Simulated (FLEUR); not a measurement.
# TiTeSe (P3m1) in FLEUR: further runs

One crystal, TiTeSe, is run at these levels: PBEsol+U; tasks: single point.

Program: FLEUR MaX-R8.1 (later development tree). These are calculated values, not measurements. Logs are shortened: lines on timing, memory, paths and dates and some standing lists are left out, and cuts for length are marked.

**1. The structure**

It takes space group P3m1 (No. 156, trigonal). The conventional cell has a = 3.685 Å, b = 3.685 Å, c = 6.635 Å, α = 90.00°, β = 90.00°, γ = 120.00°. Te (site symmetry 3m) is surrounded by 3 Ti at 2.79 Å. Se (site symmetry 3m) is surrounded by 3 Ti at 2.54 Å. Ti (site symmetry 3m) is surrounded by 3 Se at 2.54 Å and 3 Te at 2.79 Å.

The cell comes from a database or a generator and needn't be the stable form of this composition.

**2. Single point, PBEsol+U**

Input file inp.xml:

```xml
<?xml version="1.0" encoding="UTF-8" standalone="no"?>
<fleurInput fleurInputVersion="0.39">
   <comment>
      TiTeSe                                                                                              
   </comment>
   <calculationSetup>
      <cutoffs Kmax="4.45" Gmax="13.8" GmaxXC="13.8" numbands="0"/>
      <scfLoop itmax="100" minDistance="0.0002" maxIterBroyd="50" imix="Anderson" alpha="0.05" precondParam="0.0" spinf="2.0" sdNocoIR="T"/>
      <coreElectrons ctail="T" frcor="F" kcrel="0" coretail_lmax="0"/>
      <xcFunctional name="PBEs" relativisticCorrections="F"/>
      <magnetism jspins="1"/>
      <soc l_soc="F" theta="0.0" phi="0.0" spav="F"/>
      <expertModes spex="0" secvar="F"/>
      <geometryOptimization l_f="F" forcealpha="1.0" forcemix="BFGS" epsdisp="0.00001" epsforce="0.00001"/>
      <ldaU l_linMix="F" mixParam="0.05" spinf="1.0"/>
   </calculationSetup>
   <cell>
      <bzIntegration valenceElectrons="50.0" mode="hist" fermiSmearingEnergy="0.00183747">
         <kPointListSelection listName="default-1"/>
         <!-- k-points included here -->
         <xi:include xmlns:xi="http://www.w3.org/2001/XInclude" href="kpts.xml"> </xi:include>
      </bzIntegration>
      <!-- symmetry operations included here -->
      <xi:include xmlns:xi="http://www.w3.org/2001/XInclude" href="sym.xml"> </xi:include>
      <bulkLattice scale="1.0">
         <bravaisMatrix>
            <row-1>    6.9638824870431586     0.0000000000000000     0.0000000000000000</row-1>
            <row-2>   -3.4819412435215793     6.0308991426720304     0.0000000000000000</row-2>
            <row-3>    0.0000000000000000     0.0000000000000000    12.5378615482851821</row-3>
         </bravaisMatrix>
[... 34 lines left out ...]
      </species>
      <species name="Titanium (Ti)" element="Ti" atomicNumber="22">
         <mtSphere radius="2.2" gridPoints="735" logIncrement="0.016"/>
         <atomicCutoffs lmax="9" lnonsphr="9"/>
         <electronConfig flipSpins="F">
            <coreConfig>(1s1/2) (2s1/2) (2p1/2) (2p3/2)</coreConfig>
            <valenceConfig>(3s1/2) (3p1/2) (3p3/2) (4s1/2) (3d3/2) (3d5/2)</valenceConfig>
            <stateOccupation state="(3d3/2)" spinUp="0.400000" spinDown="0.400000"/>
            <stateOccupation state="(3d5/2)" spinUp="0.600000" spinDown="0.600000"/>
         </electronConfig>
         <energyParameters s="4" p="4" d="3" f="4"/>
         <ldaU l="2" U="5" J="0.0" l_amf="F"/>
         <lo type="SCLO" l="0" n="3" eDeriv="0"/>
         <lo type="SCLO" l="1" n="3" eDeriv="0"/>
         <lo type="SCLO" l="1" n="3" eDeriv="1"/>
         <lo type="SCLO" l="3" n="4" eDeriv="2"/>
      </species>
   </atomSpecies>
   <atomGroups>
      <atomGroup species="Tellurium (Te)">
         <relPos label="                   1">-1.000/3.000 1.000/3.000 .2516679400</relPos>
         <force calculate="T" relaxXYZ="TTT"/>
      </atomGroup>
      <atomGroup species="Selenium (Se)">
         <relPos label="                   2">1.000/3.000 -1.000/3.000 -.2303823200</relPos>
         <force calculate="T" relaxXYZ="TTT"/>
      </atomGroup>
      <atomGroup species="Titanium (Ti)">
         <relPos label="                   3">.0000000000 .0000000000 -.0212846100</relPos>
         <force calculate="T" relaxXYZ="TTT"/>
      </atomGroup>
   </atomGroups>
   <output dos="F" band="F" slice="F">
      <checks vchk="F" cdinf="F"/>
      <bandDOS minEnergy="-.5*Htr" maxEnergy="0.5*Htr" sigma="0.015" storeEVData="T"/>
      <vacuumDOS vacdos="F" integ="F" star="F" nstars="0" locx1="0.0" locy1="0.0" locx2="0.0" locy2="0.0" nstm="0" tworkf="0.0"/>
      <unfoldingBand unfoldBand="F" supercellX="1" supercellY="1" supercellZ="1"/>
      <plotting iplot="0" polar="F">
         <plot TwoD="T" vec1="  1.0  0.0  0.0" vec2="  0.0  1.0  0.0" vec3="  0.0  0.0  1.0" zero="  0.0  0.0  0.0" file="plot"/>
      </plotting>
      <chargeDensitySlicing numkpt="0" minEigenval="0.0" maxEigenval="0.0" nnne="0" pallst="F"/>
      <specialOutput eonly="F"/>
      <moessbauerParams electricFieldGradient="T" isomerShift="T" coreHyperfine="T" valenceHyperfine="T"/>
      <magneticCircularDichroism mcd="F" energyLo="-10.0" energyUp="0.0"/>
   </output>
  <!-- We include the file relax.xml here to enable relaxations (see documentation) -->
  <xi:include xmlns:xi="http://www.w3.org/2001/XInclude" href="relax.xml"> <xi:fallback/> </xi:include>
</fleurInput>
```

Input file crystal.txt:

```
TiTeSe
&input cartesian=F /
3.6851279116  0.0000000000  0.0000000000
-1.8425639558  3.1914143876  0.0000000000
0.0000000000  0.0000000000  6.6347506049
1.8897261246
1.0 1.0 1.0

3
52 0.6666666667  0.3333333333  0.2516679400
34 0.3333333334  0.6666666666  0.7696176800
22 0.0000000000  0.0000000000  0.9787153900

&kpt div1=6 div2=6 div3=3 gamma=T /
```

Potentials or basis: all-electron, FLAPW.

Command:

```bash
$ inpgen -f crystal.txt -profile fastHighL
$ # inp.xml edited to the form shown
$ fleur_MPI
```

The program printed:

```text
Welcome to FLEUR        (www.flapw.de)
      MaX-Release 8.1          (www.max-centre.eu)

 ========== k-point set info ==========
 Selected k-point list: default-1
 k-point list type: mesh
 6 x 6 x 3
 Number of k points: 17

 ------------Calculation Setup---------------------------
 Number of MPI-tasks      :            1
 Number of PE/node        :            1
 Number of OMP-threads    :            1
 Most efficient MPI parallelization for:
           1          17
 Additional eigenvalue parallelization possible
 Number of basis functions:          922
 Approximate size of matrices (H+S) per k-point:         0.025 GB
 --------------------------------------------------------
 no density matrix found ... skipping LDA+U
 Reset of history
 Iteration:     1   Distance:       7.07174179 me/bohr^3
 Iteration:     2   Distance:       9.47261589 me/bohr^3
 Iteration:     3   Distance:       8.11459219 me/bohr^3
 Iteration:     4   Distance:       4.83400315 me/bohr^3
 Iteration:     5   Distance:       4.79303045 me/bohr^3
 Iteration:     6   Distance:       3.06705425 me/bohr^3
 Iteration:     7   Distance:       1.95625791 me/bohr^3
 Iteration:     8   Distance:       0.68463919 me/bohr^3
 Iteration:     9   Distance:       0.50986808 me/bohr^3
 Iteration:    10   Distance:       0.52723817 me/bohr^3
 Iteration:    11   Distance:       0.11247276 me/bohr^3
 Iteration:    12   Distance:       0.12907086 me/bohr^3
 Iteration:    13   Distance:       0.03249917 me/bohr^3
 Iteration:    14   Distance:       0.02857297 me/bohr^3
 Iteration:    15   Distance:       0.00948468 me/bohr^3
 Iteration:    16   Distance:       0.00411402 me/bohr^3
 Iteration:    17   Distance:       0.00699171 me/bohr^3
 Iteration:    18   Distance:       0.00079465 me/bohr^3
 Iteration:    19   Distance:       0.00076405 me/bohr^3
 Iteration:    20   Distance:       0.00031638 me/bohr^3
 Iteration:    21   Distance:       0.00013120 me/bohr^3

 ********************************************************************
 Run finished successfully
 Stop message:
   all done
 ********************************************************************
```

Run time: 5.1 min. Hardware: 1 thread of Arm Neoverse V1, shared host; peak memory 0.13 GiB.

What came out:

| Property | Result |
| --- | --- |
| Free energy | -274165.5666 eV |
| Band gap on the k mesh | none (metal or under the smearing width) |
| Valence electrons inside the program's atomic spheres | Te 20.14; Se 13.96; Ti 9.75 (radii Te 2.64, Se 2.2, Ti 2.2 bohr) |

Levels at points of the mesh, in eV from the Fermi level:
```csv
k point,band 22,band 23,band 24,band 25,band 26,band 27,band 28,band 29
"(0.00, 0.00, 0.00)",-2.72,-0.77,0.36,0.36,0.56,0.56,0.92,3.04
"(0.00, 0.50, 0.00)",-3.11,-2.82,-2.60,-1.35,0.07,1.35,1.67,2.35
```

Eigenvalues of the final occupation matrices:
| site | spin | trace | eigenvalues |
| --- | --- | --- | --- |
| atom type 3 | 1 | 1.54 | 0.15 0.17 0.17 0.52 0.52 |

Core levels (eV from the Fermi level):
| atom | levels |
| --- | --- |
| 1 Te | 1s1/2 -31586.6, 2s1/2 -4838.5, 2p1/2 -4533.6, 2p3/2 -4259.3, 3s1/2 -958.7, 3p1/2 -833.3, 3p3/2 -782.2, 4s1/2 -159.0, 3d3/2 -560.9, 3d5/2 -550.2 |
| 2 Se | 1s1/2 -12485.7, 2s1/2 -1599.8, 2p1/2 -1435.0, 2p3/2 -1393.2, 3s1/2 -207.6, 3p1/2 -151.3, 3p3/2 -145.4 |
| 3 Ti | 1s1/2 -4859.0, 2s1/2 -533.4, 2p1/2 -444.9, 2p3/2 -439.1 |

Caveat: U without spin polarisation on a metal has little footing. Spin-orbit coupling is left out, which matters for the levels of Te.

**3. Single point, PBEsol+U**

Changes to inp.xml since step 2:

```diff
@@ -75,3 +75,3 @@
          <energyParameters s="4" p="4" d="3" f="4"/>
-         <ldaU l="2" U="5" J="0.0" l_amf="F"/>
+         <ldaU l="2" U="6" J="0.0" l_amf="F"/>
          <lo type="SCLO" l="0" n="3" eDeriv="0"/>
```

crystal.txt is that of step 2.

Potentials or basis: all-electron, FLAPW.

Command:

```bash
$ inpgen -f crystal.txt -profile fastHighL
$ # inp.xml edited to the form shown
$ fleur_MPI
```

The program printed:

```text
Welcome to FLEUR        (www.flapw.de)
      MaX-Release 8.1          (www.max-centre.eu)

 ========== k-point set info ==========
 Selected k-point list: default-1
 k-point list type: mesh
 6 x 6 x 3
 Number of k points: 17

 ------------Calculation Setup---------------------------
 Number of MPI-tasks      :            1
 Number of PE/node        :            1
 Number of OMP-threads    :            1
 Most efficient MPI parallelization for:
           1          17
 Additional eigenvalue parallelization possible
 Number of basis functions:          922
 Approximate size of matrices (H+S) per k-point:         0.025 GB
 --------------------------------------------------------
 no density matrix found ... skipping LDA+U
 Reset of history
 Iteration:     1   Distance:       7.07174179 me/bohr^3
 Iteration:     2   Distance:      10.12596248 me/bohr^3
 Iteration:     3   Distance:       8.63720235 me/bohr^3
 Iteration:     4   Distance:       5.07055090 me/bohr^3
 Iteration:     5   Distance:       4.77304744 me/bohr^3
 Iteration:     6   Distance:       3.99669813 me/bohr^3
 Iteration:     7   Distance:       1.19342090 me/bohr^3
 Iteration:     8   Distance:       0.91081322 me/bohr^3
 Iteration:     9   Distance:       0.93927367 me/bohr^3
 Iteration:    10   Distance:       0.48897489 me/bohr^3
 Iteration:    11   Distance:       0.16301355 me/bohr^3
 Iteration:    12   Distance:       0.10508310 me/bohr^3
 Iteration:    13   Distance:       0.04095191 me/bohr^3
 Iteration:    14   Distance:       0.04070426 me/bohr^3
 Iteration:    15   Distance:       0.00859601 me/bohr^3
 Iteration:    16   Distance:       0.00498110 me/bohr^3
 Iteration:    17   Distance:       0.00362679 me/bohr^3
 Iteration:    18   Distance:       0.00204540 me/bohr^3
 Iteration:    19   Distance:       0.00104790 me/bohr^3
 Iteration:    20   Distance:       0.00039502 me/bohr^3
 Iteration:    21   Distance:       0.00011270 me/bohr^3

 ********************************************************************
 Run finished successfully
 Stop message:
   all done
 ********************************************************************
```

Run time: 5 min. Hardware: 1 thread of Arm Neoverse V1, shared host; peak memory 0.13 GiB.

What came out:

```yaml
Free_energy: -274164.9613 eV
Band_gap_on_the_k_mesh: none (metal or under the smearing width)
Valence_electrons_inside_the_program's_atomic_spheres: Te 20.14; Se 13.96; Ti 9.73 (radii Te 2.64, Se 2.2, Ti 2.2 bohr)
```

Eigenvalues of the final occupation matrices:
```
       site  spin  trace               eigenvalues
atom type 3     1   1.51  0.14 0.16 0.16 0.52 0.52
```

Core levels (eV from the Fermi level):
| atom | levels |
| --- | --- |
| 1 Te | 1s1/2 -31586.7, 2s1/2 -4838.5, 2p1/2 -4533.6, 2p3/2 -4259.4, 3s1/2 -958.8, 3p1/2 -833.4, 3p3/2 -782.3, 4s1/2 -159.1, 3d3/2 -561.0, 3d5/2 -550.3 |
| 2 Se | 1s1/2 -12485.8, 2s1/2 -1599.8, 2p1/2 -1435.0, 2p3/2 -1393.3, 3s1/2 -207.7, 3p1/2 -151.3, 3p3/2 -145.5 |
| 3 Ti | 1s1/2 -4859.4, 2s1/2 -533.8, 2p1/2 -445.3, 2p3/2 -439.5 |

Caveat: U without spin polarisation on a metal has little footing.
